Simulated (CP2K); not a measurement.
# C6H13Cl (2-chlorohexane): a chain of runs

Aim: a geometry optimisation (PM6), then the harmonic vibrations of C6H13Cl (2-chlorohexane). 

The calculation is run with CP2K 2026.2.

4 further runs of the same task are left out: 3 that didn't finish, 1 set aside as unsound or not needed.

**Experimental background.**

CRC Handbook of Chemistry and Physics quotes, for the gas at 298.15 K: heat of formation -48.8 kcal/mol.

How close the calculation comes is told below.

### Step 1. The molecule

The species is C6H13Cl (20 atoms), meant as a singlet with charge 0. SMILES: `CCCCC(C)Cl`. The shape is that of a GFN2-xTB optimisation. This is one conformer, not always the lowest. The run starts from this shape.

Some bond lengths: C1–C2 1.524 Å, C2–C3 1.529 Å, C3–C4 1.528 Å, C4–C5 1.522 Å, C5–C6 1.518 Å, C5–Cl7 1.800 Å, C1–H8 1.088 Å, C1–H9 1.087 Å, C1–H10 1.088 Å, C2–H11 1.092 Å, C2–H12 1.092 Å, C3–H13 1.093 Å, C3–H14 1.092 Å, C4–H15 1.092 Å, C4–H16 1.092 Å, C5–H17 1.094 Å. Some angles: C1–C2–C3 113.3°, C2–C3–C4 113.0°, C3–C4–C5 112.7°, C4–C5–C6 112.7°, C4–C5–Cl7 109.4°, C6–C5–Cl7 108.3°, C1–C2–H11 108.7°, C1–C2–H12 109.5°, C3–C2–H11 108.4°, C3–C2–H12 109.3°.

### Step 2. A structure relaxation at PM6 (run 1)

Input file job.inp:

```
&FORCE_EVAL
   METHOD QUICKSTEP
   &DFT
      &QS
         METHOD PM6
         EPS_DEFAULT 1.0E-10
         &SE
            &COULOMB
               CUTOFF [angstrom] 50
               RC_RANGE [angstrom] 0
            &END
            &EXCHANGE
               CUTOFF [angstrom] 50
               RC_RANGE [angstrom] 0
            &END
         &END
      &END
      &POISSON
         PERIODIC NONE
         POISSON_SOLVER ANALYTIC
      &END
      &SCF
         SCF_GUESS ATOMIC
         EPS_SCF 1.0E-07
         MAX_SCF 100
         ADDED_MOS 2
         &DIAGONALIZATION
            ALGORITHM STANDARD
         &END
         &MIXING
            METHOD DIRECT_P_MIXING
            ALPHA 0.4
         &END
      &END
      &PRINT
         &MOMENTS
            PERIODIC F
            REFERENCE COM
            MAX_MOMENT 1
         &END
         &MULLIKEN OFF
         &END
         &HIRSHFELD OFF
         &END
      &END
   &END
   &SUBSYS
      &CELL
         ABC 19.4 23.3 20
         PERIODIC NONE
      &END
      &COORD
         C      0.014460    -2.440840    -1.193080
         C      0.275580    -2.100080     0.269410
         C      0.777140    -0.670940     0.476660
         C     -0.282400     0.385020     0.166880
         C      0.204490     1.802470     0.434610
         C     -0.791980     2.858240    -0.009400
         Cl     0.501150     2.010060     2.197800
         H      0.906480    -2.263260    -1.790120
         H     -0.796930    -1.841930    -1.598550
         H     -0.259370    -3.488730    -1.292170
         H      1.027410    -2.788830     0.661090
         H     -0.639310    -2.248460     0.847000
         H      1.652240    -0.500810    -0.155500
         H      1.090670    -0.556650     1.516070
         H     -1.175350     0.193140     0.765780
         H     -0.562920     0.328300    -0.886940
         H      1.175660     1.967110    -0.040420
         H     -1.750030     2.707140     0.482760
         H     -0.937420     2.795250    -1.086060
         H     -0.429550     3.853790     0.234180
      &END
      &TOPOLOGY
         &CENTER_COORDINATES
         &END
      &END
   &END
&END
&MOTION
   &GEO_OPT
      OPTIMIZER LBFGS
      MAX_ITER 100
      MAX_FORCE 1.0E-04
      RMS_FORCE 6.7E-05
   &END
   &PRINT
      &TRAJECTORY
         &EACH
            GEO_OPT 1
         &END
      &END
      &FORCES ON
         &EACH
            GEO_OPT 1
         &END
      &END
      &RESTART OFF
      &END
      &RESTART_HISTORY OFF
      &END
   &END
&END
&GLOBAL
   PROJECT job
   RUN_TYPE GEO_OPT
   PRINT_LEVEL LOW
&END
```

Started as:

```
$ OMP_NUM_THREADS=1 cp2k.psmp -i job.inp -o job.out
```

The program printed:

```text
CP2K| version string:                                       CP2K version 2026.2
[...]
 GLOBAL| Method name                                                        CP2K
[...]
 GLOBAL| Run type                                                        GEO_OPT
[...]
                             - Atoms:                                         20
[...]
                             - Spherical basis functions:                     46
[...]
 Number of electrons:                                                         44
[...]
     1 P_Mix/Diag. 0.40E+00    0.0     0.81119184       -30.8771175600 -3.09E+01
[...]
  *** SCF run converged in    20 steps ***
[...]
 ENERGY| Total FORCE_EVAL ( QS ) energy [hartree]            -42.902340742648903
[...]
 OPT| Step number                                                              1
[...]
 OPT| Total energy [hartree]                                      -42.9039352023
[...]
 OPT| Step number                                                             37
[...]
 OPT| Total energy [hartree]                                      -42.9050047036
[...]
 OPT| Step number                                                             38
[...]
 OPT| Total energy [hartree]                                      -42.9050049558
[...]
 ***                    GEOMETRY OPTIMIZATION COMPLETED                      ***
[...]
     8 DIIS/Diag.  0.14E-06    0.0     0.00000007       -42.9050049558 -9.81E-13
  *** SCF run converged in     8 steps ***
  Core-core repulsion energy [eV]:                           4389.48255375209465
  Core Hamiltonian energy [eV]:                             -1845.81477927746778
  Two-electron integral energy [eV]:                        -7422.34466738894480
  Electronic energy [eV]:                                   -5556.98711297194041
  Total energy [eV]:                                        -1167.50455921984531
  Atomic reference energy [eV]:                              1165.42101534126959
  Heat of formation [kcal/mol]:                               -48.04766707856434
[...]
 SE_DIPOLE| Moment [Debye]          0.63159399       0.49065177       2.48509921
 SE_DIPOLE| Derivative [a.u.]       0.00000000       0.00000000       0.00000000
 ENERGY| Total FORCE_EVAL ( QS ) energy [hartree]            -42.905004955804458
[...]
```

Wall time 2.8 s (1 thread of Arm Neoverse N1, shared host); peak memory 0.14 GiB.

Steps, from the record of the run:

```
step  energy from the first frame kept (eV)  largest force (eV/Å)
   1                                 0.0000                0.4760
   3                                -0.0182                0.1317
   5                                -0.0240                0.2573
   7                                -0.0263                0.0386
   9                                -0.0272                0.0473
  11                                -0.0277                0.0213
  13                                -0.0278                0.0172
  15                                -0.0279                0.0114
  17                                -0.0280                0.0133
  19                                -0.0280                0.0572
  21                                -0.0282                0.0165
  23                                -0.0284                0.0361
  25                                -0.0287                0.0186
  27                                -0.0288                0.0194
  29                                -0.0290                0.0126
  31                                -0.0290                0.0105
  33                                -0.0290                0.0068
  35                                -0.0291                0.0075
  37                                -0.0291                0.0067
  39                                -0.0291                0.0036
```

After the run. Some bond lengths: C1–C2 1.527 Å, C2–C3 1.535 Å, C3–C4 1.534 Å, C4–C5 1.526 Å, C5–C6 1.516 Å, C5–Cl7 1.824 Å, C1–H8 1.096 Å, C1–H9 1.096 Å, C1–H10 1.096 Å, C2–H11 1.109 Å, C2–H12 1.108 Å, C3–H13 1.107 Å, C3–H14 1.110 Å, C4–H15 1.110 Å, C4–H16 1.110 Å, C5–H17 1.115 Å. Some angles: C1–C2–C3 113.1°, C2–C3–C4 112.4°, C3–C4–C5 112.1°, C4–C5–C6 113.4°, C4–C5–Cl7 108.0°, C6–C5–Cl7 107.1°, C1–C2–H11 109.3°, C1–C2–H12 109.8°, C3–C2–H11 108.8°, C3–C2–H12 109.9°.

### Step 3. Vibrational wavenumbers at PM6 (run 2)

Input file molecule.xyz:

```xyz
20

C      9.782685     9.019591     8.591479
C     10.025068     9.364259    10.059159
C     10.532133    10.798339    10.266189
C      9.445979    11.847385     9.997693
C      9.952118    13.268843    10.223308
C      8.971770    14.334247     9.773828
Cl    10.208695    13.497727    12.014417
H     10.685601     9.167685     7.988399
H      8.992149     9.639829     8.154913
H      9.478766     7.973008     8.475895
H     10.766206     8.657545    10.484768
H      9.095534     9.205327    10.640604
H     11.408908    10.982871     9.616042
H     10.901281    10.905139    11.307607
H      8.562886    11.646776    10.638803
H      9.079867    11.749443     8.954793
H     10.956762    13.425278     9.766775
H      7.995367    14.229200    10.266675
H      8.800977    14.292700     8.690757
H      9.335170    15.344197    10.011097
```

Input file calc.py:

```python
import numpy as np
from ase.io import read
from ase.calculators.cp2k import CP2K
from ase.vibrations import Vibrations
from ase.thermochemistry import IdealGasThermo

atoms = read("molecule.xyz")
atoms.set_cell([19.4, 23.4, 20.0])
atoms.center()
template = """
&FORCE_EVAL
  METHOD Quickstep
  &DFT
    CHARGE 0
    MULTIPLICITY 1
    &QS
      METHOD PM6
      EPS_DEFAULT 1.0E-10
      &SE
        &COULOMB
          CUTOFF [angstrom] 50
          RC_RANGE [angstrom] 0
        &END COULOMB
        &EXCHANGE
          CUTOFF [angstrom] 50
          RC_RANGE [angstrom] 0
        &END EXCHANGE
      &END SE
    &END QS
    &POISSON
      PERIODIC NONE
      POISSON_SOLVER ANALYTIC
    &END POISSON
    &SCF
      SCF_GUESS ATOMIC
      EPS_SCF 1.0E-08
      MAX_SCF 100
      ADDED_MOS 2
      &DIAGONALIZATION
        ALGORITHM STANDARD
      &END DIAGONALIZATION
      &MIXING
        METHOD DIRECT_P_MIXING
        ALPHA 0.4
      &END MIXING
    &END SCF
    &PRINT
      &MOMENTS
        PERIODIC F
        REFERENCE COM
        MAX_MOMENT 1
      &END MOMENTS
      &MULLIKEN OFF
      &END MULLIKEN
      &HIRSHFELD OFF
      &END HIRSHFELD
    &END PRINT
  &END DFT
  &SUBSYS
  &END SUBSYS
&END FORCE_EVAL
"""
calculator = CP2K(command="cp2k.psmp -s", label="mol", inp=template, basis_set=None, basis_set_file=None, potential_file=None, pseudo_potential=None, xc=None, cutoff=None, max_scf=None, charge=None, uks=False,
            force_eval_method=None, print_level="LOW", poisson_solver=None, stress_tensor=False)
atoms.calc = calculator
energy = atoms.get_potential_energy()
print(f"energy {energy:.6f} eV")
vib = Vibrations(atoms, delta=0.02)
vib.run()
vib.summary()
modes = vib.get_energies()[-54:]
thermo = IdealGasThermo(vib_energies=modes, potentialenergy=energy, atoms=atoms, geometry="nonlinear", symmetrynumber=1, spin=0, ignore_imag_modes=True)
thermo.get_gibbs_energy(temperature=298.15, pressure=101325.0)
```

Started as:

```
$ OMP_NUM_THREADS=1 python calc.py
```

The program printed, shortened:

```text
energy -1167.504559 eV
---------------------
  #    meV     cm^-1
---------------------
  0    1.4i     10.9i
  1    0.4i      3.1i
  2    0.0i      0.1i
  3    0.0i      0.0i
  4    0.0       0.0
  5    0.6       4.5
  6    3.6      28.9
  7    8.4      68.2
  8   12.4      99.9
  9   16.1     130.2
 10   21.3     172.1
 11   23.2     186.8
 12   31.8     256.7
 13   42.2     340.3
 14   48.1     388.1
 15   57.0     459.4
 16   58.5     471.5
 17   80.3     647.5
 18   98.0     790.7
 19  101.6     819.7
 20  117.2     945.6
 21  118.9     959.2
 22  119.9     967.2
 23  126.5    1020.2
 24  128.3    1034.6
 25  135.3    1091.6
 26  140.8    1135.6
[... 20 lines of this table left out ...]
 47  329.3    2655.9
 48  330.5    2665.5
 49  331.1    2670.4
 50  332.1    2678.9
 51  333.7    2691.3
 52  334.3    2696.1
 53  334.3    2696.3
 54  334.8    2700.5
 55  338.9    2733.3
 56  339.9    2741.6
 57  340.7    2747.6
 58  345.7    2788.3
 59  345.8    2789.1
---------------------
Zero-point energy: 4.482 eV
Enthalpy components at T = 298.15 K:
===============================
Enthalpy components at T = 298.15 K:
===============================
E_pot              -1167.505 eV
E_ZPE                  4.482 eV
Cv_trans (0->T)        0.039 eV
Cv_rot (0->T)          0.039 eV
Cv_vib (0->T)          0.184 eV
-------------------------------
U                  -1162.761 eV
===============================
(C_v -> C_p)           0.026 eV
-------------------------------
H                  -1162.736 eV
===============================

Entropy components at T = 298.15 K and P = 101325.0 Pa:
=================================================
{"":15s}{"S":13s}     {"T*S:13s}
S_trans (1 bar)    0.0017477 eV/K        0.521 eV
S_rot              0.0012606 eV/K        0.376 eV
S_elec             0.0000000 eV/K        0.000 eV
S_vib              0.0012435 eV/K        0.371 eV
S (1 bar -> P)    -0.0000011 eV/K       -0.000 eV
-------------------------------------------------
S                  0.0042507 eV/K        1.267 eV
=================================================

Free energy components at T = 298.15 K and P = 101325.0 Pa:
=======================
    H      -1162.736 eV
 -T*S         -1.267 eV
-----------------------
    G      -1164.003 eV
=======================
```

mol.out:

```text
CP2K| version string:                                       CP2K version 2026.2
 CP2K| Input file name                                                   mol.inp

[... 109 lines left out ...]
  *** SCF run converged in    28 steps ***
[... 55 lines left out ...]
  Total energy [eV]:                                        -1167.49665626946148
[... 59 lines left out ...]
  Heat of formation [kcal/mol]:                               -47.86515266680134
[... 60 lines left out ...]
 SE_DIPOLE| Dipole type                                             non-periodic
[... 51 lines left out ...]
 SE_DIPOLE| Moment [a.u.]           0.24937275       0.21631330       0.97952923
[... 58 lines left out ...]
 SE_DIPOLE| Moment [Debye]          0.63125306       0.48574427       2.43677973
[... 57 lines left out ...]
 SE_DIPOLE| Derivative [a.u.]       0.00000000       0.00000000       0.00000000
[... 1 line left out ...]
 ENERGY| Total FORCE_EVAL ( QS ) energy [hartree]            -42.904669768236189

 Extrapolation method: ASPC

 Number of electrons:                                                         44
 Number of occupied orbitals:                                                 22
 Number of molecular orbitals:                                                24

 Number of orbital functions:                                                 46
 Number of independent orbital functions:                                     46

 SCF WAVEFUNCTION OPTIMIZATION

  Step     Update method      Time    Convergence         Total energy    Change
  ------------------------------------------------------------------------------
     1 P_Mix/Diag. 0.40E+00    0.0     0.04277713       -42.8961070603 -4.29E+01
     2 P_Mix/Diag. 0.40E+00    0.0     0.03132829       -42.8986729855 -2.57E-03
     3 DIIS/Diag.  0.57E-02    0.0     0.03637774       -42.9006047919 -1.93E-03
     4 DIIS/Diag.  0.82E-03    0.0     0.00140
```

Wall time 14 s (1 thread of Arm Neoverse N1, shared host); peak memory 0.14 GiB.

### Step 4. Summary of results

```
                                                             quantity             value
                                  run 1, PM6: total energy at the end      -42.90500 Eh
                                            run 1, PM6: dipole moment            2.61 D
                                        run 1, PM6: heat of formation    -48.0 kcal/mol
                               run 2, PM6: lowest harmonic wavenumber           29 cm⁻¹
                              run 2, PM6: highest harmonic wavenumber         2789 cm⁻¹
                                        run 2, PM6: zero-point energy      432.4 kJ/mol
run 2, PM6: ideal-gas entropy at 298.15 K (symmetry number 1 as used)  98.0 cal/(mol K)
```

What this shows: The optimisation (run 1, PM6) took 38 steps. The measured heat of formation at 298 K is -48.8 kcal/mol (CRC Handbook of Chemistry and Physics); the method is off by +0.8 kcal/mol. 
